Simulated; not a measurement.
# HfSiO4: one candidate of a structure search, part 2 of 4

Aim: relax a trial structure of HfSiO4 and see where it ends, then test the end with a random kick.

DFT PBE, scalar-relativistic, plane waves, PAW. The steps go on from the part before.

### Step 3. A loose first relaxation

The input, input.yaml:

```yaml
crystal:
  lattice:
    - [3.30782527, -3.30782527, 0.0]
    - [3.30782527, 3.30782527, 0.0]
    - [0.0, 0.0, 6.49689611]
  atoms:
    - { symbol: Hf, position: [0.80134159, 0.80134159, 0.5] }
    - { symbol: Hf, position: [0.19865841, 0.19865841, 0.0] }
    - { symbol: Si, position: [0.30134159, 0.69865841, 0.25] }
    - { symbol: Si, position: [0.69865841, 0.30134159, 0.75] }
    - { symbol: O, position: [0.23861355, 0.89356858, 0.0701085] }
    - { symbol: O, position: [0.76138645, 0.10643142, 0.5701085] }
    - { symbol: O, position: [0.10643142, 0.76138645, 0.4298915] }
    - { symbol: O, position: [0.39356858, 0.26138645, 0.8201085] }
    - { symbol: O, position: [0.89356858, 0.23861355, 0.9298915] }
    - { symbol: O, position: [0.26138645, 0.39356858, 0.1798915] }
    - { symbol: O, position: [0.73861355, 0.60643142, 0.6798915] }
    - { symbol: O, position: [0.60643142, 0.73861355, 0.3201085] }
basis:
  ecutwfc: 420
kpoints:
  mp_grid: { grid: [4, 4, 4] }
hamiltonian:
  xc: pbe
scf:
  occupations: { method: gaussian, width: 0.1 }
  lower_state_search: "off"
output:
  forces: true
  stress: true
  eigenvalues: true
relax:
  adjacent_minimum: "off"
  f_tol: 0.04
  max_steps: 70
  cell: { stress_tol: 0.4 }
```

On the command line:

```bash
$ dft run input.yaml --threads 1 --pin off --max-ram 2560MiB --backend cpu --events-out ev --progress --plain --runs-dir out
```

Output:

```text
Warning: RAYON_NUM_THREADS=1 ignored (pool sized by the plan → 1); use --threads N
Engine: dft, x86_64-unknown-linux-gnu
Pseudopotentials: kind: paw
Pseudopotential: Hf, paw, valence charge 26, recommended cutoff 420 eV (normal), Hf.paw
Pseudopotential: Si, paw, valence charge 4, recommended cutoff 420 eV (normal), Si.paw
Pseudopotential: O, paw, valence charge 6, recommended cutoff 420 eV (normal), O.paw
Functional definition: PBE
  parameter kappa = 0.804
  parameter beta = 0.06672455060314922
  exchange = pbe_x(kappa = kappa, mu = beta*pi^2/3)
  correlation = pbe_c(beta = beta)
Crystal: 12 atoms, lattice volume = 142.174 Å³
Basis set: ecut = 420 eV, 2765 PW (Γ), exchange–correlation on 64×64×90 points (8 copies of the dense FFT grid, shifted against one another)
Bands: 66, of which v1, the nominal top of the filled ones, is band 54 counted from 1 (53 counted from 0)
Symmetry: 4 space group operations
Space group: C2221 (ITA 20), of the structure as read, at distance tolerance 5.2e-5 Å
k-points: 21 of 64 (time reversal used)
Non-local potential: Hf, projectors of the file, l = 0: 3, l = 1: 2, l = 2: 2, l = 3: 3
Non-local potential: Si, projectors of the file, l = 0: 2, l = 1: 2, l = 2: 2
Non-local potential: O, projectors of the file, l = 0: 2, l = 1: 2, l = 2: 1
PAW form: soft (Blöchl's): semilocal exchange-correlation on the pseudo side does not see the compensation charge
PAW one-centre angular grid: Hf, 590 points (default); XC on 64 Gauss nodes
PAW one-centre angular grid: Si, 110 points (default); XC on 64 Gauss nodes
PAW one-centre angular grid: O, 110 points (default); XC on 64 Gauss nodes
Initial density: superposition of atomic densities (neutral atoms: chi_scale 0, normalization atom), corrected by the library's trained network
Initial wavefunctions: pseudopotential atomic-orbital guess
Functional: x = pbe(κ = 0.804, μ = 0.2195149727645171), c = pbe(β = 0.06672455060314922)
SCF iter   1: F=—  HF=-37221.723190 eV  |F-HF|=—  |Δ(HF+E_count)|=         —  Δρ=1.71e-2  dr2=2.15e-1  ethr=1.77e-3  ⟨swp⟩=6.6  Hψ=6876  notcnv=0  defer=13
preconditioner: auto → Resta (q_TF=auto, 2.606 Å⁻¹)  ε∞=3.8  [insulator: Δε(μ)=4.818 eV  Ē_g=18.982 eV  σ=0.100 eV  W_gap=1.00  n_scr=36 (ndim 8)  ℏωp=31.8 eV  f_vac=0.277  D(μ)=0.00/eV (n_scr^D=0)  ε∞_Penn≈3.8  vacuum switching on, ρ_ref=2.6e-2 e/Å³]
SCF iter   2: F=—  HF=-37221.849420 eV  |F-HF|=—  |Δ(HF+E_count)|=   1.26e-1  Δρ=9.46e-3  dr2=6.96e-2  ethr=1.99e-4  ⟨swp⟩=2.0  Hψ=2482  notcnv=0  defer=155
SCF iter   3: F=—  HF=-37221.907054 eV  |F-HF|=—  |Δ(HF+E_count)|=   5.76e-2  Δρ=3.34e-3  dr2=9.74e-3  ethr=6.45e-5  ⟨swp⟩=2.0  Hψ=2462  notcnv=0  defer=155
SCF iter   4: F=—  HF=-37221.913346 eV  |F-HF|=—  |Δ(HF+E_count)|=   6.29e-3  Δρ=1.02e-3  dr2=1.40e-3  ethr=9.01e-6  ⟨swp⟩=2.0  Hψ=2488  notcnv=0  defer=155
SCF iter   5: F=—  HF=-37221.914605 eV  |F-HF|=—  |Δ(HF+E_count)|=   1.26e-3  Δρ=4.80e-4  dr2=3.26e-4  ethr=1.30e-6  ⟨swp⟩=2.0  Hψ=2364  notcnv=0  defer=155
SCF iter   6: F=—  HF=-37221.914816 eV  |F-HF|=—  |Δ(HF+E_count)|=   2.11e-4  Δρ=1.25e-4  dr2=1.87e-5  ethr=3.02e-7  ⟨swp⟩=2.0  Hψ=2013  notcnv=0  defer=155
SCF iter   7: F=—  HF=-37221.914975 eV  |F-HF|=—  |Δ(HF+E_count)|=   1.59e-4  Δρ=5.48e-5  dr2=3.02e-6  ethr=1.73e-8  ⟨swp⟩=2.0  Hψ=2365  notcnv=0  defer=155
SCF iter   8: F=—  HF=-37221.914977 eV  |F-HF|=—  |Δ(HF+E_count)|=   1.52e-6  Δρ=1.68e-5  dr2=3.30e-7  ethr=2.80e-9  ⟨swp⟩=2.0  Hψ=2365  notcnv=0  defer=155
SCF iter   9: F=-37221.914977 eV  HF=-37221.914977 eV  |F-HF|=2.43e-9  |Δ(HF+E_count)|=   2.23e-8  Δρ=2.14e-6  dr2=6.22e-9  ethr=9.26e-11  ⟨swp⟩=11.7  Hψ=6888  notcnv=0
SCF 1 converged in 9 iterations: F = -37221.914977 eV  dr2 = 6.22e-9
relax step   1: F+E_penalty+E_count = -37221.91497697 eV  Δ(F+E_penalty+E_count) = +0.000e0 eV  max|allowed force component| = 2.441e1 eV/Å  Δτ_max = 0.0000 Å  P = +192.956 GPa  Ω = 142.174 Å³  (9 SCF iters, dr2 threshold 1.00e-7 eV, accepted)
[... from here on, the SCF cycles and remarks between the steps are left out ...]
relax step   2: F+E_penalty+E_count = -37254.77520446 eV  Δ(F+E_penalty+E_count) = -3.286e1 eV  max|allowed force component| = 7.896e0 eV/Å  Δτ_max = 0.1181 Å  P = +87.003 GPa  Ω = 163.386 Å³  energy of the carried Pulay correction = -2.818e-1 eV  (9 SCF iters, dr2 threshold 1.20e-6 eV, accepted)
relax step   3: F+E_penalty+E_count = -37265.45723703 eV  Δ(F+E_penalty+E_count) = -1.068e1 eV  max|allowed force component| = 2.910e0 eV/Å  Δτ_max = 0.0779 Å  P = +32.349 GPa  Ω = 185.594 Å³  energy of the carried Pulay correction = -5.381e-1 eV  (9 SCF iters, dr2 threshold 1.20e-6 eV, accepted)
relax step   4: F+E_penalty+E_count = -37268.00237862 eV  Δ(F+E_penalty+E_count) = -2.545e0 eV  max|allowed force component| = 5.893e-1 eV/Å  Δτ_max = 0.1206 Å  P = -5.439 GPa  Ω = 209.430 Å³  energy of the carried Pulay correction = -7.779e-1 eV  (9 SCF iters, dr2 threshold 1.20e-6 eV, accepted)
relax step   5: F+E_penalty+E_count = -37268.47242263 eV  Δ(F+E_penalty+E_count) = -4.700e-1 eV  max|allowed force component| = 6.237e-1 eV/Å  Δτ_max = 0.0976 Å  P = -0.677 GPa  Ω = 195.066 Å³  energy of the carried Pulay correction = -6.374e-1 eV  (8 SCF iters, dr2 threshold 1.20e-6 eV, accepted)
relax step   6: F+E_penalty+E_count = -37268.63404915 eV  Δ(F+E_penalty+E_count) = -1.616e-1 eV  max|allowed force component| = 3.107e-1 eV/Å  Δτ_max = 0.0502 Å  P = +0.789 GPa  Ω = 188.907 Å³  energy of the carried Pulay correction = -5.735e-1 eV  (7 SCF iters, dr2 threshold 1.20e-6 eV, accepted)
relax step   7: F+E_penalty+E_count = -37268.65644529 eV  Δ(F+E_penalty+E_count) = -2.240e-2 eV  max|allowed force component| = 7.229e-2 eV/Å  Δτ_max = 0.0284 Å  P = +0.130 GPa  Ω = 188.771 Å³  energy of the carried Pulay correction = -5.720e-1 eV  (7 SCF iters, dr2 threshold 1.20e-6 eV, accepted)
relax step   8: F+E_penalty+E_count = -37268.67517255 eV  Δ(F+E_penalty+E_count) = -1.873e-2 eV  max|allowed force component| = 1.660e-2 eV/Å  Δτ_max = 0.0199 Å  P = -0.049 GPa  Ω = 187.574 Å³  energy of the carried Pulay correction = -5.593e-1 eV  (6 SCF iters, dr2 threshold 4.84e-7 eV, accepted)
relax step   9: F+E_penalty+E_count = -37269.39739065 eV  Δ(F+E_penalty+E_count) = -7.222e-1 eV  max|allowed force component| = 2.093e-2 eV/Å  Δτ_max = 0.0000 Å  P = +3.574 GPa  Ω = 187.574 Å³  stress off target by 3.78e0 GPa  SCF on the basis re-selected at this cell (its energy is not comparable with the rows above)  (8 SCF iters)
relax step  10: F+E_penalty+E_count = -37269.58604794 eV  Δ(F+E_penalty+E_count) = -1.887e-1 eV  max|allowed force component| = 4.890e-2 eV/Å  Δτ_max = 0.0919 Å  P = +2.262 GPa  Ω = 199.699 Å³  energy of the carried Pulay correction = -4.068e-2 eV  (8 SCF iters, dr2 threshold 1.20e-6 eV, accepted)
relax step  11: F+E_penalty+E_count = -37269.69929196 eV  Δ(F+E_penalty+E_count) = -1.132e-1 eV  max|allowed force component| = 2.433e-1 eV/Å  Δτ_max = 0.1719 Å  P = -0.970 GPa  Ω = 223.207 Å³  energy of the carried Pulay correction = -1.321e-1 eV  (9 SCF iters, dr2 threshold 1.20e-6 eV, accepted)
relax step  12: F+E_penalty+E_count = -37269.65998181 eV  Δ(F+E_penalty+E_count) = +3.931e-2 eV  max|allowed force component| = 3.286e-1 eV/Å  Δτ_max = 0.0993 Å  P = +1.369 GPa  Ω = 230.197 Å³  energy of the carried Pulay correction = -1.621e-1 eV  (8 SCF iters, dr2 threshold 1.20e-6 eV, rejected (line search))
relax step  13: F+E_penalty+E_count = -37269.70144056 eV  Δ(F+E_penalty+E_count) = -2.149e-3 eV  max|allowed force component| = 5.274e-2 eV/Å  Δτ_max = 0.0617 Å  P = +0.004 GPa  Ω = 228.040 Å³  energy of the carried Pulay correction = -1.528e-1 eV  (10 SCF iters, accepted)
relax step  14: F+E_penalty+E_count = -37269.70129045 eV  Δ(F+E_penalty+E_count) = +1.501e-4 eV  max|allowed force component| = 1.305e-2 eV/Å  Δτ_max = 0.0047 Å  P = -0.001 GPa  Ω = 228.190 Å³  energy of the carried Pulay correction = -1.534e-1 eV  (5 SCF iters, dr2 threshold 1.74e-7 eV, accepted)
relax step  15: F+E_penalty+E_count = -37270.03769291 eV  Δ(F+E_penalty+E_count) = -3.364e-1 eV  max|allowed force component| = 1.283e-2 eV/Å  Δτ_max = 0.0000 Å  P = +1.765 GPa  Ω = 228.190 Å³  stress off target by 1.83e0 GPa  SCF on the basis re-selected at this cell (its energy is not comparable with the rows above)  (7 SCF iters)
relax step  16: F+E_penalty+E_count = -37270.13837118 eV  Δ(F+E_penalty+E_count) = -1.007e-1 eV  max|allowed force component| = 7.455e-2 eV/Å  Δτ_max = 0.1500 Å  P = +0.730 GPa  Ω = 246.752 Å³  energy of the carried Pulay correction = -6.699e-2 eV  (8 SCF iters, dr2 threshold 1.20e-6 eV, accepted)
relax step  17: F+E_penalty+E_count = -37270.03807642 eV  Δ(F+E_penalty+E_count) = +1.003e-1 eV  max|allowed force component| = 2.698e-1 eV/Å  Δτ_max = 0.1940 Å  P = -2.834 GPa  Ω = 271.824 Å³  energy of the carried Pulay correction = -2.052e-1 eV  (8 SCF iters, dr2 threshold 1.20e-6 eV, accepted)
relax step  18: F+E_penalty+E_count = -37270.11971953 eV  Δ(F+E_penalty+E_count) = -8.164e-2 eV  max|allowed force component| = 3.873e-2 eV/Å  Δτ_max = 0.0583 Å  P = +0.257 GPa  Ω = 268.826 Å³  energy of the carried Pulay correction = -1.892e-1 eV  (7 SCF iters, dr2 threshold 1.20e-6 eV, accepted)
relax step  19: F+E_penalty+E_count = -37270.35986022 eV  Δ(F+E_penalty+E_count) = -2.401e-1 eV  max|allowed force component| = 3.798e-2 eV/Å  Δτ_max = 0.0000 Å  P = +1.043 GPa  Ω = 268.826 Å³  stress off target by 1.17e0 GPa  SCF on the basis re-selected at this cell (its energy is not comparable with the rows above)  (7 SCF iters)
relax step  20: F+E_penalty+E_count = -37270.37974190 eV  Δ(F+E_penalty+E_count) = -1.988e-2 eV  max|allowed force component| = 9.479e-3 eV/Å  Δτ_max = 0.1228 Å  P = +0.276 GPa  Ω = 277.331 Å³  energy of the carried Pulay correction = -2.147e-2 eV  (8 SCF iters, dr2 threshold 1.20e-6 eV, accepted)
relax step  21: F+E_penalty+E_count = -37270.25398545 eV  Δ(F+E_penalty+E_count) = +1.258e-1 eV  max|allowed force component| = 1.856e-1 eV/Å  Δτ_max = 0.1995 Å  P = -3.156 GPa  Ω = 289.926 Å³  energy of the carried Pulay correction = -6.441e-2 eV  (10 SCF iters, rejected (line search))
relax step  22: F+E_penalty+E_count = -37270.38037180 eV  Δ(F+E_penalty+E_count) = -6.299e-4 eV  max|allowed force component| = 2.389e-2 eV/Å  Δτ_max = 0.0279 Å  P = +0.082 GPa  Ω = 278.837 Å³  energy of the carried Pulay correction = -2.585e-2 eV  (11 SCF iters, accepted)
relax step  23: F+E_penalty+E_count = -37270.36400717 eV  Δ(F+E_penalty+E_count) = +1.636e-2 eV  max|allowed force component| = 1.411e-1 eV/Å  Δτ_max = 0.0987 Å  P = -0.975 GPa  Ω = 283.723 Å³  energy of the carried Pulay correction = -4.142e-2 eV  (10 SCF iters, rejected (line search))
relax step  24: F+E_penalty+E_count = -37270.37994085 eV  Δ(F+E_penalty+E_count) = +4.310e-4 eV  max|allowed force component| = 3.194e-2 eV/Å  Δτ_max = 0.0487 Å  P = -0.152 GPa  Ω = 280.763 Å³  energy of the carried Pulay correction = -3.174e-2 eV  (10 SCF iters, accepted)
relax step  25: F+E_penalty+E_count = -37270.37710853 eV  Δ(F+E_penalty+E_count) = +2.832e-3 eV  max|allowed force component| = 5.926e-2 eV/Å  Δτ_max = 0.0487 Å  P = -0.414 GPa  Ω = 282.207 Å³  energy of the carried Pulay correction = -3.636e-2 eV  (9 SCF iters, accepted)
relax step  26: F+E_penalty+E_count = -37270.38393180 eV  Δ(F+E_penalty+E_count) = -6.823e-3 eV  max|allowed force component| = 1.994e-2 eV/Å  Δτ_max = 0.0256 Å  P = +0.211 GPa  Ω = 280.708 Å³  energy of the carried Pulay correction = -3.156e-2 eV  (7 SCF iters, dr2 threshold 4.76e-7 eV, accepted)
relax step  27: F+E_penalty+E_count = -37270.41688709 eV  Δ(F+E_penalty+E_count) = -3.296e-2 eV  max|allowed force component| = 2.017e-2 eV/Å  Δτ_max = 0.0000 Å  P = +0.250 GPa  Ω = 280.708 Å³  stress off target by 3.01e-1 GPa  SCF on the basis re-selected at this cell (its energy is not comparable with the rows above)  (6 SCF iters)
basis re-selected at this cell: Δ(F+E_penalty+E_count) = -3.296e-2 eV, ΔP = +0.039 GPa vs the last step (what re-selecting the basis moved, of the pressure what is left beyond the Pulay correction that the steps carried, after the strain that the cell walked since its last selection, with what the two solves' SCF thresholds leave and, on support functions, any second-order correction that the steps lacked; it is no measure of the basis error at this ecutwfc). The dense FFT grid was sized anew with the basis: this SCF ran on 40×40×60 points, the steps before it on 40×40×54, so part of this shift can come from that change (see relax.cell in the input reference). This SCF's stress stands 3.01e-1 GPa from its target on what of the cell is left free (relax.cell.stress_tol is 4.00e-1 GPa) and its largest allowed force component is 2.02e-2 eV/Å (relax.f_tol is 4.00e-2 eV/Å): within both
SCF converged after 6 iterations
Free energy (F): -37270.416887 eV
Harris-Foulkes:  -37270.416887 eV  (|F-HF|=1.41e-8)
Internal energy: -37270.416887 eV  (E = F + TS)
E sigma→0 (E₀):  -37270.416887 eV
Fermi energy:    3.114436 eV
--- Per-component energies (eV) ---
  E_band       = -1155.360088
  E_kinetic    = 2341.985507
  E_local      = -23963.740754  (includes V_loc(G=0)·N_el)
  E_nonlocal   = -2052.151938
  E_hartree    = 10673.726410
  E_xc         = -1299.909514
  E_vxc        = -1377.449632  (∫ρ·V_xc dr)
  E_paw        = -16151.478739  (= ΣΔE_a)
  E_vpaw       = 2548.531088  (= ΣTr[D̂ρ^β])
  E_aug_tail   = 0.020217  (compensation charges beyond the density's cutoff)
  E_ewald      = -6818.868075
  E_smearing   = -0.000000  (= −TS)
  E_closure    = 0.000000  (closes the sum)
  Σ components = -37270.416887   (vs F -37270.416887, Δ=0.00e0)
--- Forces (eV/Å), atoms counted from 1 ---
  atom   1  Hf     0.00208520     0.00000000     0.00000000
  atom   2  Hf    -0.00208520     0.00000000     0.00000000
  atom   3  Si     0.00000000    -0.00133537     0.00000000
  atom   4  Si     0.00000000     0.00133537     0.00000000
  atom   5  O     -0.01653296    -0.01707627     0.01695264
  atom   6  O      0.01653296     0.01707627     0.01695264
  atom   7  O      0.01653296    -0.01707627    -0.01695264
  atom   8  O      0.01943461    -0.02017049    -0.01853523
  atom   9  O     -0.01653296     0.01707627    -0.01695264
  atom  10  O      0.01943461     0.02017049     0.01853523
  atom  11  O     -0.01943461    -0.02017049     0.01853523
  atom  12  O     -0.01943461     0.02017049    -0.01853523
  max |Σ_I F_I| component: 3.47e-18 eV/Å
--- Stress (GPa, compression-positive) ---
        0.237193       0.000000       0.000000
        0.000000       0.210948       0.000000
        0.000000       0.000000       0.301034
  P = ⅓ Tr σ = 0.2497 GPa (2.497 kbar)
--- Band table (eV; the first three rows and the last of 21) ---
  k-point 0: bands = ["-59.0702", "-59.0702", "-28.0003", "-27.9981", "-27.9976", "-27.9971", "-27.9970", "-27.9968", "-17.1090", "-16.8056", "-15.9182", "-15.5288", "-15.5285", "-15.5284", "-15.5220", "-15.5202", "-9.0360", "-8.9448", "-8.9424", "-8.9203", "-8.9203", "-8.9186", "-8.9175", "-8.9175", "-8.9174", "-8.9168", "-8.9165", "-8.9165", "-8.9157", "-8.9155", "-5.5639", "-5.2002", "-3.5231", "-3.2772", "-3.2753", "-2.9868", "-2.9833", "-2.9823", "-1.5480", "-1.5401", "-1.5297", "-1.2697", "-1.2690", "-1.2673", "-1.1535", "-0.5905", "-0.5669", "-0.5363", "-0.5360", "0.2811", "0.2815", "0.7228", "0.7240", "0.7270", "5.4965", "6.8250", "7.1849", "7.2039", "7.2117", "7.8485", "8.1878", "8.1906", "8.2897", "8.3751", "8.3827", "8.3998"]
[... 3 lines left out ...]
--- Relaxed structure (23 steps of the walk, 20 accepted, 4 SCFs on fresh bases) ---
  F+E_penalty+E_count = -37270.41688709 eV   max|allowed force component| = 2.017e-2 eV/Å   (the final SCF, on the basis selected at the relaxed cell)
  cell:  # Å, volume = 280.7084 Å³
    - [4.126593630795293, -4.130166779181286, 0.0]
    - [4.126593630795293, 4.130166779181286, 0.0]
    - [0.0, 0.0, 8.235046447132781]
  atoms:
    - { symbol: Hf, position: [0.7508898011051321, 0.7508898011051321, 0.5] }
    - { symbol: Hf, position: [0.24911019889486788, 0.24911019889486788, -8.900267895140099e-20] }
    - { symbol: Si, position: [0.25091157319292356, 0.7490884268070762, 0.25] }
    - { symbol: Si, position: [0.7490884268070762, 0.25091157319292356, 0.75] }
    - { symbol: O, position: [0.2500423148169237, 0.9765478615365362, 0.13482103803612658] }
    - { symbol: O, position: [0.7499576851830763, 0.023452138463463723, 0.6348210380361266] }
    - { symbol: O, position: [0.023452138463463723, 0.7499576851830763, 0.3651789619638734] }
    - { symbol: O, position: [0.5198236281111437, 0.25000358255711536, 0.8633786031311038] }
    - { symbol: O, position: [0.9765478615365362, 0.2500423148169237, 0.8651789619638733] }
    - { symbol: O, position: [0.25000358255711536, 0.5198236281111437, 0.13662139686889638] }
    - { symbol: O, position: [0.7499964174428846, 0.4801763718888563, 0.6366213968688962] }
    - { symbol: O, position: [0.4801763718888563, 0.7499964174428846, 0.36337860313110354] }
```

It took 15 min on 1 thread of Intel Xeon at 2.70GHz, shared host; peak memory 0.66 GiB.

The steps of the relaxation:

| step | E - E(step 1) (eV/cell) | largest force component (eV/Å) | pressure (GPa) | volume (Å³) |
| --- | --- | --- | --- | --- |
| 1 | 0.0000 | 24.4149 | 192.96 | 142.17 |
| 2 | -32.8602 | 7.8962 | 87.00 | 163.39 |
| 3 | -43.5423 | 2.9098 | 32.35 | 185.59 |
| 4 | -46.0874 | 0.5893 | -5.44 | 209.43 |
| 5 | -46.5574 | 0.6237 | -0.68 | 195.07 |
| 6 | -46.7191 | 0.3107 | 0.79 | 188.91 |
| 7 | -46.7415 | 0.0723 | 0.13 | 188.77 |
| 8 | -46.7602 | 0.0166 | -0.05 | 187.57 |
| 9 | -47.4824 | 0.0209 | 3.57 | 187.57 |
| 10 | -47.6711 | 0.0489 | 2.26 | 199.70 |
| 11 | -47.7843 | 0.2433 | -0.97 | 223.21 |
| 12 | -47.7450 | 0.3286 | 1.37 | 230.20 |
| 13 | -47.7865 | 0.0527 | 0.00 | 228.04 |
| 14 | -47.7863 | 0.0131 | 0.00 | 228.19 |
| 15 | -48.1227 | 0.0128 | 1.76 | 228.19 |
| 16 | -48.2234 | 0.0745 | 0.73 | 246.75 |
| 17 | -48.1231 | 0.2698 | -2.83 | 271.82 |
| 18 | -48.2047 | 0.0387 | 0.26 | 268.83 |
| 19 | -48.4449 | 0.0380 | 1.04 | 268.83 |
| 20 | -48.4648 | 0.0095 | 0.28 | 277.33 |
| 21 | -48.3390 | 0.1856 | -3.16 | 289.93 |
| 22 | -48.4654 | 0.0239 | 0.08 | 278.84 |
| 23 | -48.4490 | 0.1411 | -0.98 | 283.72 |
| 24 | -48.4650 | 0.0319 | -0.15 | 280.76 |
| 25 | -48.4621 | 0.0593 | -0.41 | 282.21 |
| 26 | -48.4690 | 0.0199 | 0.21 | 280.71 |
| 27 | -48.5019 | 0.0202 | 0.25 | 280.71 |

Step 1 is the start. Steps 9, 15, 19, 27 each repeat the geometry before them on a plane-wave basis chosen anew, so the energy can jump there without any move. Steps 12, 21, 23 were tried and not accepted. The walk judges its steps with a correction for the finite basis (Pulay term) that this column leaves out, so accepted steps can climb here and lower ones be refused.

Lengths and angles in the start's conventional setting:

|  | before | after | change |
| --- | --- | --- | --- |
| a (Å) | 6.616 | 8.260 | +24.9 % |
| b (Å) | 6.616 | 8.253 | +24.8 % |
| c (Å) | 6.497 | 8.235 | +26.8 % |
| volume (Å³/atom) | 11.85 | 23.39 | +97.4 % |
| shortest distance (Å) | 1.510 | 1.632 | +8.1 % |
| space group (0.01 Å) | C222_1 | C222_1 | same |

Forces and stress were held to the start's 4 operations: a distortion of lower symmetry was not tested.

(Part 2 of 4 ends here.)
